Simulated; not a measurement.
# SiGe₂ (triplet): PBE, r2SCAN, PBE0, B3LYP, r2SCAN0, wB97M-V over vertical spin and charge gaps and displaced geometries, cc-pVDZ, part 2 of 3

Gaussian basis; cc-pVDZ, all electrons in the functionals. The steps go on from the part before.

### 14 PBE0, charge 1, quartet

in.yaml

```yaml
crystal:
  periodic: [false, false, false]
  atoms:
    - {symbol: Ge, position_ang: [0.000000, 0.325086, 1.226603]}
    - {symbol: Ge, position_ang: [0.000000, 0.325086, -1.226603]}
    - {symbol: Si, position_ang: [0.000000, -1.681598, 0.000000]}
basis:
  gaussian: {orbitals: cc-pVDZ}
total_charge: 1
magnetization: {spin_polarized: true, initial_magnetization: 3}
hamiltonian: {xc: {name: PBE0}}
output: {orbitals: {seedname: orbitals}}
```

Launch:

```console
$ dft run in.yaml --threads 1 --pin off --events-out ev --progress --plain --max-ram 2393MiB
```

Log, shortened:

```text
Functional definition: PBE0
  name "PBE0"
  cite "Adamo & Barone, J. Chem. Phys. 110, 6158 (1999) doi:10.1063/1.478522"
  cite "Perdew, Burke & Ernzerhof, Phys. Rev. Lett. 77, 3865 (1996) doi:10.1103/PhysRevLett.77.3865"
  parent pbe
[...]
843 factors; integrals over basis functions are off by at most 7.9e-4 eV
[...]
mean field -120885.21486772 eV, -4442.4497074470 hartree, gradient 1.6e-5 eV, S^2 3.761231; 5 other end points of the search recorded, 0 dependent functions left out
reference -120885.21489020 eV, -4442.4497082731 hartree; 40, 37 occupied and 32, 35 virtual orbitals, 843 factors
Total energy: -120885.21489020 eV, -4442.4497082731 hartree
```

Run time: 7 s. Hardware: 1 thread of Arm Neoverse V2, shared host.

From the report: ⟨S²⟩ of the determinant 3.761 (pure quartet: 3.75).

From charge 0, triplet: +774.9 kJ/mol.

The fields below are evaluated on a grid from the run's orbitals.

Frontier orbitals at PBE0/cc-pVDZ (alpha spin), with the share of their density that lies nearest to each atom:

```
orbital  energy (eV)                             lies on
 HOMO-1       -12.31  Si3 44 %; Ge1, Ge2 about 28 % each
   HOMO       -12.04  Ge1, Ge2 about 37 % each; Si3 25 %
   LUMO        -7.66            Ge1, Ge2 about 48 % each
```

ELF in a plane through or near 3 of the atoms.

Ten even steps from ' ' (0.00) to '@' (0.97):
```
                                                        
                                                        
                                                        
          ..::------::::........::::------::..          
        ::==********++==--::::--==++********==::        
    ..==##%%%%%%##******++====++******##%%%%%%##==..    
    --##@@%%**++--::::--==****==--::::--++**%%@@##--    
  ..==%%%%##--::==****--::++++::::++**==::--##%%%%==..  
  ..==##%%**::::**--++++::----..==**++**::--**%%##==..  
    ::++##**==::::==--::::----::::----::::==**##++::    
    ..--****++==--::::--========--::::--==++****--..    
      ..::==++++++******==::::==##****++++++==::..      
          ..::--==**##==::++**..--##**==--::..          
            ..::==**##--==**%%==::##**==....            
            ....==##%%**::......**%%##==....            
              ..--**%%@@@@%%%%@@@@%%**--..              
                ::++%%@@@@@@@@@@@@##++::                
                  ::==##%%%%@@%%##==::                  
                    ..::--------::..                    
                                                        
```
The map spans 7.7 Å across and 7.9 Å up, centred on the molecule. Atoms in the plane (x, y in Å): Ge1 (1.2, 0.7), Ge2 (-1.2, 0.7), Si3 (0.0, -1.3).

On the surface of density 0.002 e/bohr³ the electrostatic potential runs from 4.82 V near Si3 to 5.81 V near Ge1.

The spin density lies nearest to Si3 35 %; Ge1, Ge2 about 33 % each.

### 15 PBE0, displaced geometry v1

in.yaml

```yaml
crystal:
  periodic: [false, false, false]
  atoms:
    - {symbol: Ge, position_ang: [-0.007286, 0.324857, 1.239986]}
    - {symbol: Ge, position_ang: [-0.008119, 0.308714, -1.224373]}
    - {symbol: Si, position_ang: [0.039845, -1.638660, -0.040383]}
basis:
  gaussian: {orbitals: cc-pVDZ}
magnetization: {spin_polarized: true, initial_magnetization: 2}
hamiltonian: {xc: {name: PBE0}}
output: {orbitals: {seedname: orbitals}}
```

Launched as before.

Log, shortened:

```text
Functional definition: PBE0
  name "PBE0"
  cite "Adamo & Barone, J. Chem. Phys. 110, 6158 (1999) doi:10.1063/1.478522"
  cite "Perdew, Burke & Ernzerhof, Phys. Rev. Lett. 77, 3865 (1996) doi:10.1103/PhysRevLett.77.3865"
  parent pbe
[...]
843 factors; integrals over basis functions are off by at most 7.5e-4 eV
[...]
mean field -120893.21803633 eV, -4442.7438184689 hartree, gradient 3.5e-5 eV, S^2 2.004968; 6 other end points of the search recorded, 0 dependent functions left out
reference -120893.21805688 eV, -4442.7438192241 hartree; 40, 38 occupied and 32, 34 virtual orbitals, 843 factors
Total energy: -120893.21805688 eV, -4442.7438192241 hartree
```

Wall time 8.5 s (1 thread of Arm Neoverse V2, shared host).

From the report: ⟨S²⟩ of the determinant 2.005 (pure triplet: 2.00).

From charge 0, triplet: +2.7 kJ/mol.

### 16 PBE0, displaced geometry v2

in.yaml

```yaml
crystal:
  periodic: [false, false, false]
  atoms:
    - {symbol: Ge, position_ang: [0.083379, 0.325474, 1.221192]}
    - {symbol: Ge, position_ang: [-0.081495, 0.333847, -1.220420]}
    - {symbol: Si, position_ang: [-0.004874, -1.705260, -0.001997]}
basis:
  gaussian: {orbitals: cc-pVDZ}
magnetization: {spin_polarized: true, initial_magnetization: 2}
hamiltonian: {xc: {name: PBE0}}
output: {forces: true, orbitals: {seedname: orbitals}}
```

Launched as before.

Log:

```text
Functional definition: PBE0
  name "PBE0"
  cite "Adamo & Barone, J. Chem. Phys. 110, 6158 (1999) doi:10.1063/1.478522"
  cite "Perdew, Burke & Ernzerhof, Phys. Rev. Lett. 77, 3865 (1996) doi:10.1103/PhysRevLett.77.3865"
  parent pbe
  parameter a = 0.25
  parameter kappa = 0.804
  parameter beta = 0.06672455060314922
  exchange = (1 - a)*pbe_x(kappa = kappa, mu = beta*pi^2/3) + a*exact_x
  correlation = pbe_c(beta = beta)
843 factors; integrals over basis functions are off by at most 7.4e-4 eV
mean field evaluation 1: about -120892.7491 eV, gradient 7.2e0 eV
mean field evaluation 2: about -120892.7439 eV, gradient 7.4e0 eV
mean field evaluation 4: about -120893.2202 eV, gradient 7.2e-1 eV
mean field evaluation 8: about -120893.2472 eV, gradient 1.1e-2 eV
mean field evaluation 16: about -120893.2472 eV, gradient 3.9e-4 eV
mean field evaluation 32: about -120892.6124 eV, gradient 2.8e0 eV
mean field -120893.24724548 eV, -4442.7448918851 hartree, gradient 1.8e-5 eV, S^2 2.004273; 4 other end points of the search recorded, 0 dependent functions left out
the calculation of the forces begins
reference -120893.24726621 eV, -4442.7448926470 hartree; 40, 38 occupied and 32, 34 virtual orbitals, 843 factors
Total energy: -120893.24726621 eV, -4442.7448926470 hartree
Atom 0 at     0.083379     0.325474     1.221192 Å, force     0.004513    -0.034401     0.068242 eV/Å
Atom 1 at    -0.081495     0.333847    -1.220420 Å, force    -0.004101    -0.050089    -0.058669 eV/Å
Atom 2 at    -0.004874    -1.705260    -0.001997 Å, force    -0.000412     0.084490    -0.009573 eV/Å
Dipole moment:     0.000160     0.062078    -0.000184 e Å
```

Wall time 8 s (1 thread of Arm Neoverse V2, shared host).

From the report: ⟨S²⟩ of the determinant 2.004 (pure triplet: 2.00).

From charge 0, triplet: -0.1 kJ/mol.

The fields below are evaluated on a grid from the run's orbitals.

Frontier orbitals at PBE0/cc-pVDZ (alpha spin), with the share of their density that lies nearest to each atom:

```
orbital  energy (eV)                             lies on
 HOMO-1        -6.48  Si3 45 %; Ge1, Ge2 about 28 % each
   HOMO        -6.24  Ge1, Ge2 about 39 % each; Si3 22 %
   LUMO        -2.19            Ge1, Ge2 about 48 % each
```

ELF in a plane through or near 3 of the atoms.

Ten even steps from ' ' (0.00) to '@' (0.98):
```
                                                        
                                                        
            ........              ..........            
      ..::====++++==--::........--==++****++==--..      
    ..--++##########++==::::::--++**##%%%%%%##**--..    
  ..==##%%@@@@%%##****++======++++****##@@@@@@%%##==..  
  --**%%@@@@##**==::::--==++++==::::::--**##@@@@%%**--  
..==##@@@@%%==::==##**::::++==::--****==::==%%@@@@##==..
..==##@@@@##--::**--**==::====..==****++..--##@@%%**--..
  --**%%%%##==::--====::--++++--::----::--==##%%##++::  
  ..==**####++==::::::--++****++==::::--==++####++--..  
    ..--==++++++++++****++----==****++++++++==--::..    
        ..::::--==++**==..++++::::****==--::....        
            ..::==**##----**##==..**##++::::            
            ..::++##%%##--....::##%%%%**--::            
            ..::==##@@@@@@@@%%@@@@@@%%**--..            
              ..==**%%@@@@@@@@@@@@@@##++::..            
                ::==##%%@@@@@@@@%%##++--..              
                  ..--++**####**++==::                  
                        ..........                      
```
The map spans 7.7 Å across and 7.9 Å up, centred on the molecule. Atoms in the plane (x, y in Å): Ge1 (1.2, 0.7), Ge2 (-1.2, 0.6), Si3 (0.0, -1.4).

On the surface of density 0.002 e/bohr³ the electrostatic potential runs from -0.04 V near Si3 to 0.67 V near Ge1.

The spin density lies nearest to Si3 36 %; Ge1, Ge2 about 32 % each.

### 17 B3LYP, charge 0, triplet

in.yaml

```yaml
crystal:
  periodic: [false, false, false]
  atoms:
    - {symbol: Ge, position_ang: [0.000000, 0.325086, 1.226603]}
    - {symbol: Ge, position_ang: [0.000000, 0.325086, -1.226603]}
    - {symbol: Si, position_ang: [0.000000, -1.681598, 0.000000]}
basis:
  gaussian: {orbitals: cc-pVDZ}
magnetization: {spin_polarized: true, initial_magnetization: 2}
hamiltonian: {xc: {name: B3LYP}}
```

Same command.

Log, shortened:

```text
Functional definition: B3LYP
  name "B3LYP"
  cite "Stephens, Devlin, Chabalowski & Frisch, J. Phys. Chem. 98, 11623 (1994) doi:10.1021/j100096a001"
  cite "Becke, Phys. Rev. A 38, 3098 (1988) doi:10.1103/PhysRevA.38.3098"
  cite "Lee, Yang & Parr, Phys. Rev. B 37, 785 (1988) doi:10.1103/PhysRevB.37.785"
  cite "Vosko, Wilk & Nusair, Can. J. Phys. 58, 1200 (1980) doi:10.1139/p80-159"
[...]
843 factors; integrals over basis functions are off by at most 7.9e-4 eV
[...]
mean field -120913.61920580 eV, -4443.4935476184 hartree, gradient 1.4e-5 eV, S^2 2.003109; 4 other end points of the search recorded, 0 dependent functions left out
reference -120913.61940415 eV, -4443.4935549076 hartree; 40, 38 occupied and 32, 34 virtual orbitals, 843 factors
Total energy: -120913.61940415 eV, -4443.4935549076 hartree
```

Run time: 6.5 s. Hardware: 1 thread of Arm Neoverse V2, shared host.

From the report: ⟨S²⟩ of the determinant 2.003 (pure triplet: 2.00).

### 18 B3LYP, charge 0, singlet

in.yaml: that of step 17 with these lines changed.

```diff
@@ -8,3 +8,3 @@
   gaussian: {orbitals: cc-pVDZ}
-magnetization: {spin_polarized: true, initial_magnetization: 2}
+magnetization: {spin_polarized: true, initial_magnetization: 0}
 hamiltonian: {xc: {name: B3LYP}}
```

The command is unchanged.

Log, shortened:

```text
Functional definition: B3LYP
  name "B3LYP"
  cite "Stephens, Devlin, Chabalowski & Frisch, J. Phys. Chem. 98, 11623 (1994) doi:10.1021/j100096a001"
  cite "Becke, Phys. Rev. A 38, 3098 (1988) doi:10.1103/PhysRevA.38.3098"
  cite "Lee, Yang & Parr, Phys. Rev. B 37, 785 (1988) doi:10.1103/PhysRevB.37.785"
  cite "Vosko, Wilk & Nusair, Can. J. Phys. 58, 1200 (1980) doi:10.1139/p80-159"
[...]
843 factors; integrals over basis functions are off by at most 7.9e-4 eV
[...]
mean field -120913.54215873 eV, -4443.4907161908 hartree, gradient 9.2e-6 eV, S^2 0.966154; 21 other end points of the search recorded, 0 dependent functions left out
reference -120913.54235797 eV, -4443.4907235128 hartree; 39, 39 occupied and 33, 33 virtual orbitals, 843 factors
Total energy: -120913.54235797 eV, -4443.4907235128 hartree
```

Run time: 45 s. Hardware: 1 thread of Arm Neoverse V2, shared host.

From the report: ⟨S²⟩ of the determinant 0.966 (pure singlet: 0.00). The determinant of B3LYP (⟨S²⟩ 0.97) is far from a pure spin state, so its energy mixes those of several spin states; that is harmless only where they are near-degenerate.

From charge 0, triplet: +7.4 kJ/mol.

### 19 B3LYP, charge 1, quartet

in.yaml: that of step 18 with these lines changed.

```diff
@@ -8,3 +8,4 @@
   gaussian: {orbitals: cc-pVDZ}
-magnetization: {spin_polarized: true, initial_magnetization: 0}
+total_charge: 1
+magnetization: {spin_polarized: true, initial_magnetization: 3}
 hamiltonian: {xc: {name: B3LYP}}
```

Same command.

Log, shortened:

```text
Functional definition: B3LYP
  name "B3LYP"
  cite "Stephens, Devlin, Chabalowski & Frisch, J. Phys. Chem. 98, 11623 (1994) doi:10.1021/j100096a001"
  cite "Becke, Phys. Rev. A 38, 3098 (1988) doi:10.1103/PhysRevA.38.3098"
  cite "Lee, Yang & Parr, Phys. Rev. B 37, 785 (1988) doi:10.1103/PhysRevB.37.785"
  cite "Vosko, Wilk & Nusair, Can. J. Phys. 58, 1200 (1980) doi:10.1139/p80-159"
[...]
843 factors; integrals over basis functions are off by at most 7.9e-4 eV
[...]
mean field -120905.53151636 eV, -4443.1963305136 hartree, gradient 4.9e-6 eV, S^2 3.756952; 5 other end points of the search recorded, 0 dependent functions left out
reference -120905.53171099 eV, -4443.1963376659 hartree; 40, 37 occupied and 32, 35 virtual orbitals, 843 factors
Total energy: -120905.53171099 eV, -4443.1963376659 hartree
```

It took 11 s on 1 thread of Arm Neoverse V2, shared host.

From the report: ⟨S²⟩ of the determinant 3.757 (pure quartet: 3.75).

From charge 0, triplet: +780.3 kJ/mol.

### 20 B3LYP, displaced geometry v1

in.yaml

```yaml
crystal:
  periodic: [false, false, false]
  atoms:
    - {symbol: Ge, position_ang: [-0.007286, 0.324857, 1.239986]}
    - {symbol: Ge, position_ang: [-0.008119, 0.308714, -1.224373]}
    - {symbol: Si, position_ang: [0.039845, -1.638660, -0.040383]}
basis:
  gaussian: {orbitals: cc-pVDZ}
magnetization: {spin_polarized: true, initial_magnetization: 2}
hamiltonian: {xc: {name: B3LYP}}
```

Launched as before.

Log, shortened:

```text
Functional definition: B3LYP
  name "B3LYP"
  cite "Stephens, Devlin, Chabalowski & Frisch, J. Phys. Chem. 98, 11623 (1994) doi:10.1021/j100096a001"
  cite "Becke, Phys. Rev. A 38, 3098 (1988) doi:10.1103/PhysRevA.38.3098"
  cite "Lee, Yang & Parr, Phys. Rev. B 37, 785 (1988) doi:10.1103/PhysRevB.37.785"
  cite "Vosko, Wilk & Nusair, Can. J. Phys. 58, 1200 (1980) doi:10.1139/p80-159"
[...]
843 factors; integrals over basis functions are off by at most 7.5e-4 eV
[...]
mean field -120913.57473282 eV, -4443.4919132665 hartree, gradient 8.1e-6 eV, S^2 2.003377; 4 other end points of the search recorded, 0 dependent functions left out
reference -120913.57492967 eV, -4443.4919205006 hartree; 40, 38 occupied and 32, 34 virtual orbitals, 843 factors
Total energy: -120913.57492967 eV, -4443.4919205006 hartree
```

Wall time 7.5 s (1 thread of Arm Neoverse V2, shared host).

From the report: ⟨S²⟩ of the determinant 2.003 (pure triplet: 2.00).

From charge 0, triplet: +4.3 kJ/mol.

### 21 B3LYP, displaced geometry v2

in.yaml

```yaml
crystal:
  periodic: [false, false, false]
  atoms:
    - {symbol: Ge, position_ang: [0.083379, 0.325474, 1.221192]}
    - {symbol: Ge, position_ang: [-0.081495, 0.333847, -1.220420]}
    - {symbol: Si, position_ang: [-0.004874, -1.705260, -0.001997]}
basis:
  gaussian: {orbitals: cc-pVDZ}
magnetization: {spin_polarized: true, initial_magnetization: 2}
hamiltonian: {xc: {name: B3LYP}}
```

The command is unchanged.

Log, shortened:

```text
Functional definition: B3LYP
  name "B3LYP"
  cite "Stephens, Devlin, Chabalowski & Frisch, J. Phys. Chem. 98, 11623 (1994) doi:10.1021/j100096a001"
  cite "Becke, Phys. Rev. A 38, 3098 (1988) doi:10.1103/PhysRevA.38.3098"
  cite "Lee, Yang & Parr, Phys. Rev. B 37, 785 (1988) doi:10.1103/PhysRevB.37.785"
  cite "Vosko, Wilk & Nusair, Can. J. Phys. 58, 1200 (1980) doi:10.1139/p80-159"
[...]
843 factors; integrals over basis functions are off by at most 7.4e-4 eV
[...]
mean field -120913.62863192 eV, -4443.4938940220 hartree, gradient 1.3e-5 eV, S^2 2.003030; 4 other end points of the search recorded, 0 dependent functions left out
reference -120913.62883076 eV, -4443.4939013290 hartree; 40, 38 occupied and 32, 34 virtual orbitals, 843 factors
Total energy: -120913.62883076 eV, -4443.4939013290 hartree
```

It took 6.5 s on 1 thread of Arm Neoverse V2, shared host.

From the report: ⟨S²⟩ of the determinant 2.003 (pure triplet: 2.00).

From charge 0, triplet: -0.9 kJ/mol.

### 22 r2SCAN0, charge 0, triplet

in.yaml

```yaml
crystal:
  periodic: [false, false, false]
  atoms:
    - {symbol: Ge, position_ang: [0.000000, 0.325086, 1.226603]}
    - {symbol: Ge, position_ang: [0.000000, 0.325086, -1.226603]}
    - {symbol: Si, position_ang: [0.000000, -1.681598, 0.000000]}
basis:
  gaussian: {orbitals: cc-pVDZ}
magnetization: {spin_polarized: true, initial_magnetization: 2}
hamiltonian: {xc: {name: r2SCAN0}}
```

The command is unchanged.

Log, shortened:

```text
Functional definition: r2SCAN0
  name "r2SCAN0"
  cite "Bursch, Neugebauer, Ehlert & Grimme, J. Chem. Phys. 156, 134105 (2022) doi:10.1063/5.0086040"
  cite "Furness, Kaplan, Ning, Perdew & Sun, J. Phys. Chem. Lett. 11, 8208 (2020) doi:10.1021/acs.jpclett.0c02405"
  cite "Furness, Kaplan, Ning, Perdew & Sun, J. Phys. Chem. Lett. 11, 9248 (2020) doi:10.1021/acs.jpclett.0c03077"
  parent r2scan
[...]
843 factors; integrals over basis functions are off by at most 7.9e-4 eV
[...]
mean field -120908.18504168 eV, -4443.2938457704 hartree, gradient 4.9e-6 eV, S^2 2.007096; 5 other end points of the search recorded, 0 dependent functions left out
reference -120908.18504914 eV, -4443.2938460445 hartree; 40, 38 occupied and 32, 34 virtual orbitals, 843 factors
Total energy: -120908.18504914 eV, -4443.2938460445 hartree
```

It took 17 s on 1 thread of Arm Neoverse V2, shared host.

From the report: ⟨S²⟩ of the determinant 2.007 (pure triplet: 2.00).

### 23 r2SCAN0, displaced geometry v2

in.yaml

```yaml
crystal:
  periodic: [false, false, false]
  atoms:
    - {symbol: Ge, position_ang: [0.083379, 0.325474, 1.221192]}
    - {symbol: Ge, position_ang: [-0.081495, 0.333847, -1.220420]}
    - {symbol: Si, position_ang: [-0.004874, -1.705260, -0.001997]}
basis:
  gaussian: {orbitals: cc-pVDZ}
magnetization: {spin_polarized: true, initial_magnetization: 2}
hamiltonian: {xc: {name: r2SCAN0}}
```

Launched as before.

Log, shortened:

```text
Functional definition: r2SCAN0
  name "r2SCAN0"
  cite "Bursch, Neugebauer, Ehlert & Grimme, J. Chem. Phys. 156, 134105 (2022) doi:10.1063/5.0086040"
  cite "Furness, Kaplan, Ning, Perdew & Sun, J. Phys. Chem. Lett. 11, 8208 (2020) doi:10.1021/acs.jpclett.0c02405"
  cite "Furness, Kaplan, Ning, Perdew & Sun, J. Phys. Chem. Lett. 11, 9248 (2020) doi:10.1021/acs.jpclett.0c03077"
  parent r2scan
[...]
843 factors; integrals over basis functions are off by at most 7.4e-4 eV
[...]
mean field -120908.18232957 eV, -4443.2937461020 hartree, gradient 3.6e-5 eV, S^2 2.006860; 6 other end points of the search recorded, 0 dependent functions left out
reference -120908.18233703 eV, -4443.2937463763 hartree; 40, 38 occupied and 32, 34 virtual orbitals, 843 factors
Total energy: -120908.18233703 eV, -4443.2937463763 hartree
```

Wall time 18 s (1 thread of Arm Neoverse V2, shared host).

From the report: ⟨S²⟩ of the determinant 2.007 (pure triplet: 2.00).

From charge 0, triplet: +0.3 kJ/mol.

### 24 wB97M-V, charge 0, triplet

in.yaml

```yaml
crystal:
  periodic: [false, false, false]
  atoms:
    - {symbol: Ge, position_ang: [0.000000, 0.325086, 1.226603]}
    - {symbol: Ge, position_ang: [0.000000, 0.325086, -1.226603]}
    - {symbol: Si, position_ang: [0.000000, -1.681598, 0.000000]}
basis:
  gaussian: {orbitals: cc-pVDZ}
magnetization: {spin_polarized: true, initial_magnetization: 2}
hamiltonian: {xc: {name: wB97M-V}}
output: {orbitals: {seedname: orbitals}}
```

The command is unchanged.

Log, shortened:

```text
Functional definition: wB97M-V
  name "wB97M-V"
  cite "Mardirossian & Head-Gordon, J. Chem. Phys. 144, 214110 (2016) doi:10.1063/1.4952647"
  cite "Becke, J. Chem. Phys. 107, 8554 (1997) doi:10.1063/1.475007"
  cite "Vydrov & Van Voorhis, J. Chem. Phys. 133, 244103 (2010) doi:10.1063/1.3521275"
  # Of w^i u^j: cxij and so on, Table III.
[...]
  gx(w, u) = 1 - cx + cx01*u + cx10*w
[...]
843 factors; integrals over basis functions are off by at most 7.9e-4 eV
224 factors; integrals over basis functions are off by at most 4.4e-6 eV
[...]
mean field -120904.00593333 eV, -4443.1402663713 hartree, gradient 2.0e-5 eV, S^2 2.004367; 4 other end points of the search recorded, 0 dependent functions left out
reference -120904.00596433 eV, -4443.1402675103 hartree; 40, 38 occupied and 32, 34 virtual orbitals, 843 factors
Total energy: -120904.00596433 eV, -4443.1402675103 hartree
```

It took 30 s on 1 thread of Arm Neoverse V2, shared host; peak memory 0.39 GiB.

From the report: ⟨S²⟩ of the determinant 2.004 (pure triplet: 2.00).

[end of part 2 of 3]
